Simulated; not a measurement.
# C6H17GeNO2: a spread of methods and bases

How do the results and run time of C6H17GeNO2 respond when the settings are drawn wide?

Program: an electronic-structure code, Gaussian basis. Level of theory: the settings change from run to run. These are calculated values, not measurements.

**1. The relaxed structure**

The geometry comes from an earlier relaxation with PBE0-D4 in a triple-zeta def2 set; it is a stationary point, not always the lowest conformer.

SMILES `CC[N](C)[Ge]([CH3])([O]C)[O]C`, 27 atoms, charge 0, spin multiplicity 1.

Atoms are counted from 1 here; the program's logs count them from 0.

Bond lengths: C1–C2 1.522 Å, C1–H11 1.092 Å, C1–H12 1.093 Å, C1–H13 1.093 Å, C2–N3 1.447 Å, C2–H14 1.092 Å, C2–H15 1.100 Å, N3–C4 1.441 Å, N3–Ge5 1.811 Å, C4–H16 1.093 Å, C4–H17 1.099 Å, C4–H18 1.098 Å, Ge5–C6 1.932 Å, Ge5–O7 1.783 Å, Ge5–O9 1.777 Å, C6–H19 1.090 Å, C6–H20 1.091 Å, C6–H21 1.090 Å and more. Angles: C2–C1–H11 110.6°, C2–C1–H12 110.5°, C2–C1–H13 111.8°, H11–C1–H12 108.0°, H11–C1–H13 108.3°, H12–C1–H13 107.6°, C1–C2–N3 115.0°, C1–C2–H14 109.1°, C1–C2–H15 109.3°, N3–C2–H14 108.4°, N3–C2–H15 108.0°, H14–C2–H15 106.7°, C2–N3–C4 116.0°, C2–N3–Ge5 122.7°, C4–N3–Ge5 119.2°, N3–C4–H16 110.6°, N3–C4–H17 113.7°, N3–C4–H18 110.6° and more.

**2. BHLYP/x2c-TZVPPall**

Options: atoms shaken by 0.03 Å, D4 dispersion, the search for lower states set to full.

Contents of in.yaml:

```yaml
crystal:
  periodic: [false, false, false]
  atoms:
    - {symbol: C, position_ang: [2.252282, -0.217808, 1.572473]}
    - {symbol: C, position_ang: [1.613728, 0.927204, 0.994365]}
    - {symbol: N, position_ang: [0.159217, 0.925283, 0.895001]}
    - {symbol: C, position_ang: [-0.528318, 1.015981, 2.146180]}
    - {symbol: Ge, position_ang: [-0.757128, 0.251784, -0.556511]}
    - {symbol: C, position_ang: [-2.212790, 1.378557, -1.173003]}
    - {symbol: O, position_ang: [-1.462298, -1.350698, -0.317677]}
    - {symbol: C, position_ang: [-0.686644, -2.346909, 0.245517]}
    - {symbol: O, position_ang: [0.547385, 0.078494, -1.747693]}
    - {symbol: C, position_ang: [0.256593, -0.351282, -3.073399]}
    - {symbol: H, position_ang: [2.092756, -1.064676, 0.954880]}
    - {symbol: H, position_ang: [3.350030, -0.072403, 1.673573]}
    - {symbol: H, position_ang: [1.914954, -0.465887, 2.563635]}
    - {symbol: H, position_ang: [1.934317, 1.146278, -0.063281]}
    - {symbol: H, position_ang: [1.820390, 1.880780, 1.598011]}
    - {symbol: H, position_ang: [-1.632765, 0.966620, 1.969158]}
    - {symbol: H, position_ang: [-0.352793, 0.112861, 2.847806]}
    - {symbol: H, position_ang: [-0.236587, 1.869471, 2.748962]}
    - {symbol: H, position_ang: [-1.775106, 2.307332, -1.536248]}
    - {symbol: H, position_ang: [-2.843285, 1.553975, -0.319654]}
    - {symbol: H, position_ang: [-2.705808, 0.952307, -1.936270]}
    - {symbol: H, position_ang: [0.128552, -2.625850, -0.474792]}
    - {symbol: H, position_ang: [-0.302810, -2.226851, 1.206181]}
    - {symbol: H, position_ang: [-1.324154, -3.206051, 0.245555]}
    - {symbol: H, position_ang: [-0.332967, 0.338229, -3.598384]}
    - {symbol: H, position_ang: [-0.293352, -1.287561, -3.036870]}
    - {symbol: H, position_ang: [1.266831, -0.534785, -3.543283]}
basis:
  gaussian: {orbitals: x2c-TZVPPall}
hamiltonian: {xc: {name: BHLYP}, dispersion: d4}
scf: {lower_state_search: full}
output: {forces: true}
```

Started as:

```sh
$ dft run in.yaml --threads 4 --pin off --events-out ev --progress --plain --max-ram 41984MiB --backend cuda --devices 0, --max-vram 37GiB
```

The program printed, shortened:

```text
Functional definition: BHLYP
  name "BHLYP"
  cite "Becke, J. Chem. Phys. 98, 1372 (1993) doi:10.1063/1.464304"
  cite "Becke, Phys. Rev. A 38, 3098 (1988) doi:10.1103/PhysRevA.38.3098"
  cite "Lee, Yang & Parr, Phys. Rev. B 37, 785 (1988) doi:10.1103/PhysRevB.37.785"
[...]
3303 factors; their error is unknown
[...]
mean field -69198.27600177 eV, -2542.9897387888 hartree, gradient 3.4e-5 eV, S^2 0.000000; 0 other end points of the search recorded, 0 dependent functions left out
[...]
reference -69198.27628592 eV, -2542.9897492314 hartree; 54, 54 occupied and 511, 511 virtual orbitals, 3303 factors
Total energy: -69199.13358060 eV, -2543.0212542297 hartree
Relativity: scalar
Atom 0 at     2.252282    -0.217808     1.572473 Å, force     2.105587    -1.432050     1.119269 eV/Å
Atom 1 at     1.613728     0.927204     0.994365 Å, force    -1.225398     4.497866    -1.698352 eV/Å
Atom 2 at     0.159217     0.925283     0.895001 Å, force    -0.410010    -0.642901    -0.168730 eV/Å
Atom 3 at    -0.528318     1.015981     2.146180 Å, force    -1.062030    -2.267335     0.995356 eV/Å
Atom 4 at    -0.757128     0.251784    -0.556511 Å, force     0.654020     0.618072     0.054756 eV/Å
Atom 5 at    -2.212790     1.378557    -1.173003 Å, force     2.428843     1.372420     2.331205 eV/Å
Atom 6 at    -1.462298    -1.350698    -0.317677 Å, force    -0.124110     1.131004     0.470479 eV/Å
[...]
Atom 11 at     3.350030    -0.072403     1.673573 Å, force    -0.818730    -0.042609    -0.243120 eV/Å
Atom 12 at     1.914954    -0.465887     2.563635 Å, force    -0.279880     0.052286     0.247510 eV/Å
Atom 13 at     1.934317     1.146278    -0.063281 Å, force     0.189321    -0.423273     1.426980 eV/Å
Atom 14 at     1.820390     1.880780     1.598011 Å, force     0.124521    -1.338905    -0.840576 eV/Å
Atom 15 at    -1.632765     0.966620     1.969158 Å, force     1.041842     0.526289     0.347690 eV/Å
Atom 16 at    -0.352793     0.112861     2.847806 Å, force    -0.123468     1.214289    -1.089352 eV/Å
Atom 17 at    -0.236587     1.869471     2.748962 Å, force    -0.181058     0.316815    -0.318263 eV/Å
Atom 18 at    -1.775106     2.307332    -1.536248 Å, force    -0.153179    -0.097774     0.316034 eV/Å
Atom 19 at    -2.843285     1.553975    -0.319654 Å, force    -0.292632     0.191284    -0.055715 eV/Å
Atom 20 at    -2.705808     0.952307    -1.936270 Å, force    -1.818772    -1.593535    -2.350431 eV/Å
Atom 21 at     0.128552    -2.625850    -0.474792 Å, force    -0.368394     0.346438     0.974893 eV/Å
Atom 22 at    -0.302810    -2.226851     1.206181 Å, force     0.525730     0.836274     1.454878 eV/Å
Atom 23 at    -1.324154    -3.206051     0.245555 Å, force    -0.199050    -0.616191     0.349341 eV/Å
Atom 24 at    -0.332967     0.338229    -3.598384 Å, force    -0.438328     1.072480    -0.810263 eV/Å
Atom 25 at    -0.293352    -1.287561    -3.036870 Å, force     0.118312    -0.096932    -0.177129 eV/Å
Atom 26 at     1.266831    -0.534785    -3.543283 Å, force    -1.510543     0.334795     0.204552 eV/Å
Dipole moment:    -0.067720     0.047198    -0.007935 e Å
```

It took 4.2 s on 1 × H100 (card shared with other runs) with 4 threads, shared host; peak host memory 1.4 GiB.

Largest force 4.962 eV/Å, dipole 0.40 D.

**3. B97/def2-SVPD**

Options: charge -1, multiplicity 2, restricted open-shell orbitals.

Contents of in.yaml:

```yaml
crystal:
  periodic: [false, false, false]
  atoms:
    - {symbol: C, position_ang: [2.282487, -0.238035, 1.553961]}
    - {symbol: C, position_ang: [1.588778, 0.987509, 0.977348]}
    - {symbol: N, position_ang: [0.146654, 0.894968, 0.901481]}
    - {symbol: C, position_ang: [-0.557274, 0.961429, 2.156610]}
    - {symbol: Ge, position_ang: [-0.719752, 0.286291, -0.567749]}
    - {symbol: C, position_ang: [-2.182727, 1.388469, -1.180726]}
    - {symbol: O, position_ang: [-1.475946, -1.309243, -0.318227]}
    - {symbol: C, position_ang: [-0.705777, -2.368979, 0.192696]}
    - {symbol: O, position_ang: [0.589916, 0.113740, -1.755864]}
    - {symbol: C, position_ang: [0.280740, -0.373113, -3.039476]}
    - {symbol: H, position_ang: [2.116806, -1.108889, 0.915573]}
    - {symbol: H, position_ang: [3.360617, -0.070346, 1.623918]}
    - {symbol: H, position_ang: [1.920089, -0.475258, 2.557226]}
    - {symbol: H, position_ang: [1.975433, 1.177448, -0.025801]}
    - {symbol: H, position_ang: [1.840883, 1.868310, 1.585560]}
    - {symbol: H, position_ang: [-1.638053, 0.982513, 1.991890]}
    - {symbol: H, position_ang: [-0.353573, 0.111481, 2.823414]}
    - {symbol: H, position_ang: [-0.292174, 1.878299, 2.699879]}
    - {symbol: H, position_ang: [-1.800560, 2.336235, -1.560121]}
    - {symbol: H, position_ang: [-2.866472, 1.588157, -0.354881]}
    - {symbol: H, position_ang: [-2.732551, 0.872901, -1.968245]}
    - {symbol: H, position_ang: [0.137490, -2.620792, -0.462825]}
    - {symbol: H, position_ang: [-0.304025, -2.144711, 1.188661]}
    - {symbol: H, position_ang: [-1.348368, -3.249262, 0.274617]}
    - {symbol: H, position_ang: [-0.325405, 0.338508, -3.614974]}
    - {symbol: H, position_ang: [-0.257254, -1.328335, -3.002179]}
    - {symbol: H, position_ang: [1.218319, -0.529694, -3.578269]}
basis:
  gaussian: {orbitals: def2-SVPD}
total_charge: -1
magnetization: {spin_polarized: false, initial_magnetization: 1}
hamiltonian: {xc: {name: B97}}
output: {forces: true}
```

Same command.

The program printed, shortened:

```text
Functional definition: B97
  name "B97"
  cite "Becke, J. Chem. Phys. 107, 8554 (1997) doi:10.1063/1.475007"
[...]
      + integral(e_c_pw_opposite_spin*poly(b97_u_opposite, cos0, cos1, cos2))
3081 factors; their error is unknown
[...]
mean field -68579.38715528 eV, -2520.2459931785 hartree, gradient 5.2e-5 eV, S^2 0.750000; 12 other end points of the search recorded, 0 dependent functions left out
[...]
reference -68579.38724214 eV, -2520.2459963703 hartree; 55, 54 occupied and 305, 306 virtual orbitals, 3081 factors
Total energy: -68579.38724214 eV, -2520.2459963703 hartree
Atom 0 at     2.282487    -0.238035     1.553961 Å, force     0.094709    -0.108739     0.069660 eV/Å
Atom 1 at     1.588778     0.987509     0.977348 Å, force    -0.189994     0.024336    -0.040275 eV/Å
Atom 2 at     0.146654     0.894968     0.901481 Å, force     0.220853     0.077626     0.241372 eV/Å
[...]
Atom 17 at    -0.292174     1.878299     2.699879 Å, force     0.062003     0.283657     0.186250 eV/Å
Atom 18 at    -1.800560     2.336235    -1.560121 Å, force     0.171333     0.384452    -0.160703 eV/Å
Atom 19 at    -2.866472     1.588157    -0.354881 Å, force    -0.354106     0.053900     0.432084 eV/Å
Atom 20 at    -2.732551     0.872901    -1.968245 Å, force    -0.230747    -0.231426    -0.358698 eV/Å
Atom 21 at     0.137490    -2.620792    -0.462825 Å, force     0.298249    -0.090540    -0.212229 eV/Å
Atom 22 at    -0.304025    -2.144711     1.188661 Å, force     0.129190     0.055946     0.333432 eV/Å
Atom 23 at    -1.348368    -3.249262     0.274617 Å, force    -0.215300    -0.308482     0.026077 eV/Å
Atom 24 at    -0.325405     0.338508    -3.614974 Å, force    -0.224554     0.233272    -0.183435 eV/Å
Atom 25 at    -0.257254    -1.328335    -3.002179 Å, force    -0.194549    -0.294967     0.011585 eV/Å
Atom 26 at     1.218319    -0.529694    -3.578269 Å, force     0.374143    -0.059111    -0.195606 eV/Å
Dipole moment:     0.557911    -0.296581     0.353808 e Å
```

Run time: 11 s. Hardware: 1 × H100 (card shared with other runs) with 4 threads, shared host; peak host memory 1.5 GiB.

Largest force 0.804 eV/Å.

**4. B2GP-PLYP/x2c-TZVPPall**

This run has unrestricted orbitals, high accuracy.

in.yaml, as its differences from that of step 3:

```diff
@@ -31,6 +31,6 @@
 basis:
-  gaussian: {orbitals: def2-SVPD}
-total_charge: -1
-magnetization: {spin_polarized: false, initial_magnetization: 1}
-hamiltonian: {xc: {name: B97}}
+  gaussian: {orbitals: x2c-TZVPPall}
+magnetization: {spin_polarized: true, initial_magnetization: 0}
+hamiltonian: {xc: {name: B2GP-PLYP}}
+accuracy: high
 output: {forces: true}
```

Launched as before.

The program printed, shortened:

```text
Functional definition: B2GP-PLYP
  name "B2GP-PLYP"
  cite "Karton, Tarnopolsky, Lamère, Schatz & Martin, J. Phys. Chem. A 112, 12868 (2008) doi:10.1021/jp801805p"
  cite "Becke, Phys. Rev. A 38, 3098 (1988) doi:10.1103/PhysRevA.38.3098"
  cite "Lee, Yang & Parr, Phys. Rev. B 37, 785 (1988) doi:10.1103/PhysRevB.37.785"
[...]
10429 factors; integrals over basis functions are off by at most 1.6e-7 eV
[...]
mean field -69157.91563458 eV, -2541.5065226519 hartree, gradient 5.6e-8 eV, S^2 0.000000; 0 other end points of the search recorded, 0 dependent functions left out
18 core orbitals not correlated: weight in the atoms' cores, before any rotation towards them, 1.000 or more for the frozen orbitals, at most 0.000 for the correlated occupied ones
reference -69157.91566620 eV, -2541.5065238139 hartree; 36, 36 occupied and 511, 511 virtual orbitals, 10429 factors
[...]
Atom 17 at    -0.292174     1.878299     2.699879 Å, force    -0.029963    -0.140656    -0.087057 eV/Å
Atom 18 at    -1.800560     2.336235    -1.560121 Å, force    -0.041961    -0.148928     0.059137 eV/Å
Atom 19 at    -2.866472     1.588157    -0.354881 Å, force     0.112650    -0.039101    -0.115730 eV/Å
Atom 20 at    -2.732551     0.872901    -1.968245 Å, force     0.093540     0.067472     0.118446 eV/Å
Atom 21 at     0.137490    -2.620792    -0.462825 Å, force    -0.143563     0.052544     0.102365 eV/Å
Atom 22 at    -0.304025    -2.144711     1.188661 Å, force    -0.071282    -0.025448    -0.169531 eV/Å
Atom 23 at    -1.348368    -3.249262     0.274617 Å, force     0.103479     0.154920    -0.016872 eV/Å
Atom 24 at    -0.325405     0.338508    -3.614974 Å, force     0.098910    -0.115086     0.107190 eV/Å
Atom 25 at    -0.257254    -1.328335    -3.002179 Å, force     0.088987     0.164945     0.006144 eV/Å
Atom 26 at     1.218319    -0.529694    -3.578269 Å, force    -0.158575     0.031756     0.099169 eV/Å
Dipole moment:    -0.033116     0.081369     0.015945 e Å
```

It took 1.7 min on 1 × H100 (card shared with other runs) with 4 threads, shared host; peak host memory 19 GiB.

Largest force 0.473 eV/Å, dipole 0.43 D, ⟨S²⟩ 0.000.

**5. r2SCANh/pcseg-2**

Options: atoms shaken by 0.03 Å, a point charge of 0.50 e beside it, relativity set to scalar.

Contents of in.yaml:

```yaml
crystal:
  periodic: [false, false, false]
  atoms:
    - {symbol: C, position_ang: [2.311930, -0.242197, 1.512748]}
    - {symbol: C, position_ang: [1.618997, 0.983775, 0.947816]}
    - {symbol: N, position_ang: [0.157456, 0.915005, 0.901917]}
    - {symbol: C, position_ang: [-0.553219, 1.014561, 2.202666]}
    - {symbol: Ge, position_ang: [-0.713901, 0.276383, -0.616116]}
    - {symbol: C, position_ang: [-2.229396, 1.379777, -1.166075]}
    - {symbol: O, position_ang: [-1.484535, -1.366567, -0.325636]}
    - {symbol: C, position_ang: [-0.680457, -2.370309, 0.235226]}
    - {symbol: O, position_ang: [0.617083, 0.127415, -1.787389]}
    - {symbol: C, position_ang: [0.289361, -0.391259, -2.984056]}
    - {symbol: H, position_ang: [2.159938, -1.066647, 0.888805]}
    - {symbol: H, position_ang: [3.345501, -0.070972, 1.630117]}
    - {symbol: H, position_ang: [1.931716, -0.493222, 2.595414]}
    - {symbol: H, position_ang: [1.971549, 1.162428, -0.001665]}
    - {symbol: H, position_ang: [1.800525, 1.879737, 1.561674]}
    - {symbol: H, position_ang: [-1.623783, 0.926570, 2.005940]}
    - {symbol: H, position_ang: [-0.296069, 0.097327, 2.831824]}
    - {symbol: H, position_ang: [-0.305894, 1.863235, 2.689476]}
    - {symbol: H, position_ang: [-1.799627, 2.366267, -1.560363]}
    - {symbol: H, position_ang: [-2.908328, 1.588259, -0.343617]}
    - {symbol: H, position_ang: [-2.790966, 0.816074, -2.032261]}
    - {symbol: H, position_ang: [0.087049, -2.682429, -0.500456]}
    - {symbol: H, position_ang: [-0.287884, -2.149381, 1.232861]}
    - {symbol: H, position_ang: [-1.360269, -3.261437, 0.250985]}
    - {symbol: H, position_ang: [-0.302248, 0.318370, -3.585926]}
    - {symbol: H, position_ang: [-0.253358, -1.321855, -3.023293]}
    - {symbol: H, position_ang: [1.233875, -0.527328, -3.537036]}
basis:
  gaussian: {orbitals: pcseg-2, point_charges: [{charge: 0.50, position_ang: [7.075, -0.081, -0.902]}]}
hamiltonian: {xc: {name: r2SCANh}, pseudopotentials: {relativity: scalar}}
```

The command is unchanged.

The program printed, shortened:

```text
Functional definition: r2SCANh
  name "r2SCANh"
  cite "Bursch, Neugebauer, Ehlert & Grimme, J. Chem. Phys. 156, 134105 (2022) doi:10.1063/5.0086040"
  cite "Furness, Kaplan, Ning, Perdew & Sun, J. Phys. Chem. Lett. 11, 8208 (2020) doi:10.1021/acs.jpclett.0c02405"
  cite "Furness, Kaplan, Ning, Perdew & Sun, J. Phys. Chem. Lett. 11, 9248 (2020) doi:10.1021/acs.jpclett.0c03077"
  parent r2scan
[...]
2676 factors; their error is unknown
[...]
mean field -69074.54321407 eV, -2538.4426427101 hartree, gradient 3.7e-5 eV, S^2 0.000000; 0 other end points of the search recorded, 0 dependent functions left out
reference -69074.54323711 eV, -2538.4426435567 hartree; 54, 54 occupied and 497, 497 virtual orbitals, 2676 factors
Total energy: -69074.54323711 eV, -2538.4426435567 hartree
Relativity: scalar
```

Run time: 8.5 s. Hardware: 1 × H100 (card shared with other runs) with 4 threads, shared host; peak host memory 1.1 GiB.

**6. SPW92/def2-SVPD**

This run has unrestricted orbitals, the search for lower states set to off.

Contents of in.yaml:

```yaml
crystal:
  periodic: [false, false, false]
  atoms:
    - {symbol: C, position_ang: [2.282487, -0.238035, 1.553961]}
    - {symbol: C, position_ang: [1.588778, 0.987509, 0.977348]}
    - {symbol: N, position_ang: [0.146654, 0.894968, 0.901481]}
    - {symbol: C, position_ang: [-0.557274, 0.961429, 2.156610]}
    - {symbol: Ge, position_ang: [-0.719752, 0.286291, -0.567749]}
    - {symbol: C, position_ang: [-2.182727, 1.388469, -1.180726]}
    - {symbol: O, position_ang: [-1.475946, -1.309243, -0.318227]}
    - {symbol: C, position_ang: [-0.705777, -2.368979, 0.192696]}
    - {symbol: O, position_ang: [0.589916, 0.113740, -1.755864]}
    - {symbol: C, position_ang: [0.280740, -0.373113, -3.039476]}
    - {symbol: H, position_ang: [2.116806, -1.108889, 0.915573]}
    - {symbol: H, position_ang: [3.360617, -0.070346, 1.623918]}
    - {symbol: H, position_ang: [1.920089, -0.475258, 2.557226]}
    - {symbol: H, position_ang: [1.975433, 1.177448, -0.025801]}
    - {symbol: H, position_ang: [1.840883, 1.868310, 1.585560]}
    - {symbol: H, position_ang: [-1.638053, 0.982513, 1.991890]}
    - {symbol: H, position_ang: [-0.353573, 0.111481, 2.823414]}
    - {symbol: H, position_ang: [-0.292174, 1.878299, 2.699879]}
    - {symbol: H, position_ang: [-1.800560, 2.336235, -1.560121]}
    - {symbol: H, position_ang: [-2.866472, 1.588157, -0.354881]}
    - {symbol: H, position_ang: [-2.732551, 0.872901, -1.968245]}
    - {symbol: H, position_ang: [0.137490, -2.620792, -0.462825]}
    - {symbol: H, position_ang: [-0.304025, -2.144711, 1.188661]}
    - {symbol: H, position_ang: [-1.348368, -3.249262, 0.274617]}
    - {symbol: H, position_ang: [-0.325405, 0.338508, -3.614974]}
    - {symbol: H, position_ang: [-0.257254, -1.328335, -3.002179]}
    - {symbol: H, position_ang: [1.218319, -0.529694, -3.578269]}
basis:
  gaussian: {orbitals: def2-SVPD}
magnetization: {spin_polarized: true, initial_magnetization: 0}
hamiltonian: {xc: {name: SPW92}}
scf: {lower_state_search: off}
```

Launched as before.

The program printed, shortened:

```text
Functional definition: SPW92
  name "SPW92"
  cite "Dirac, Proc. Camb. Phil. Soc. 26, 376 (1930) doi:10.1017/S0305004100016108"
  cite "Slater, Phys. Rev. 81, 385 (1951) doi:10.1103/PhysRev.81.385"
  cite "Perdew & Wang, Phys. Rev. B 45, 13244 (1992) doi:10.1103/PhysRevB.45.13244"
[...]
3056 factors; their error is unknown
[...]
mean field -68399.04117496 eV, -2513.6184006443 hartree, gradient 6.8e-6 eV, S^2 0.000000; 0 other end points of the search recorded, 0 dependent functions left out
reference -68399.04123686 eV, -2513.6184029192 hartree; 54, 54 occupied and 306, 306 virtual orbitals, 3056 factors
Total energy: -68399.04123686 eV, -2513.6184029192 hartree
Checks for a lower state left out: stability, starts, cluster_reference, orbital_swaps, neighbouring_geometries, increment
```

Run time: 7 s. Hardware: 1 × H100 (card shared with other runs) with 4 threads, shared host; peak host memory 0.96 GiB.

⟨S²⟩ 0.000.

**7. B97/pcseg-2**

This run has relativity set to scalar.

in.yaml, as its differences from that of step 6:

```diff
@@ -31,5 +31,4 @@
 basis:
-  gaussian: {orbitals: def2-SVPD}
-magnetization: {spin_polarized: true, initial_magnetization: 0}
-hamiltonian: {xc: {name: SPW92}}
-scf: {lower_state_search: off}
+  gaussian: {orbitals: pcseg-2}
+hamiltonian: {xc: {name: B97}, pseudopotentials: {relativity: scalar}}
+output: {forces: true}
```

Same command.

The program printed, shortened:

```text
Functional definition: B97
  name "B97"
  cite "Becke, J. Chem. Phys. 107, 8554 (1997) doi:10.1063/1.475007"
[...]
      + integral(e_c_pw_opposite_spin*poly(b97_u_opposite, cos0, cos1, cos2))
2684 factors; their error is unknown
[...]
mean field -69076.75116982 eV, -2538.5237835874 hartree, gradient 1.5e-5 eV, S^2 0.000000; 0 other end points of the search recorded, 0 dependent functions left out
[...]
reference -69076.75122035 eV, -2538.5237854441 hartree; 54, 54 occupied and 497, 497 virtual orbitals, 2684 factors
Total energy: -69076.75122035 eV, -2538.5237854441 hartree
Relativity: scalar
Atom 0 at     2.282487    -0.238035     1.553961 Å, force     0.177540    -0.231331     0.116117 eV/Å
Atom 1 at     1.588778     0.987509     0.977348 Å, force     0.214823     0.246000    -0.106316 eV/Å
[...]
Atom 17 at    -0.292174     1.878299     2.699879 Å, force    -0.002986     0.012199     0.017962 eV/Å
Atom 18 at    -1.800560     2.336235    -1.560121 Å, force     0.003270     0.006655    -0.003803 eV/Å
Atom 19 at    -2.866472     1.588157    -0.354881 Å, force    -0.004261     0.000865     0.003227 eV/Å
Atom 20 at    -2.732551     0.872901    -1.968245 Å, force    -0.003363    -0.000519    -0.005917 eV/Å
Atom 21 at     0.137490    -2.620792    -0.462825 Å, force     0.010588    -0.023825     0.001364 eV/Å
Atom 22 at    -0.304025    -2.144711     1.188661 Å, force    -0.001112    -0.024923     0.006423 eV/Å
Atom 23 at    -1.348368    -3.249262     0.274617 Å, force    -0.006755    -0.010152     0.000827 eV/Å
Atom 24 at    -0.325405     0.338508    -3.614974 Å, force    -0.005321     0.002616    -0.022264 eV/Å
Atom 25 at    -0.257254    -1.328335    -3.002179 Å, force     0.000596    -0.012214    -0.023699 eV/Å
Atom 26 at     1.218319    -0.529694    -3.578269 Å, force     0.008907    -0.000493    -0.009509 eV/Å
Dipole moment:    -0.036535     0.090455     0.015346 e Å
```

Wall time 14 s (1 × H100 (card shared with other runs) with 4 threads, shared host); peak host memory 1.4 GiB.

Largest force 0.343 eV/Å, dipole 0.47 D.

(Continued in part 2 of 2.)

Hardware for the timed runs behind this: one NVIDIA H100 GPU, with 4 threads (processor not recorded). Some GPUs were shared, and the program was a development build.
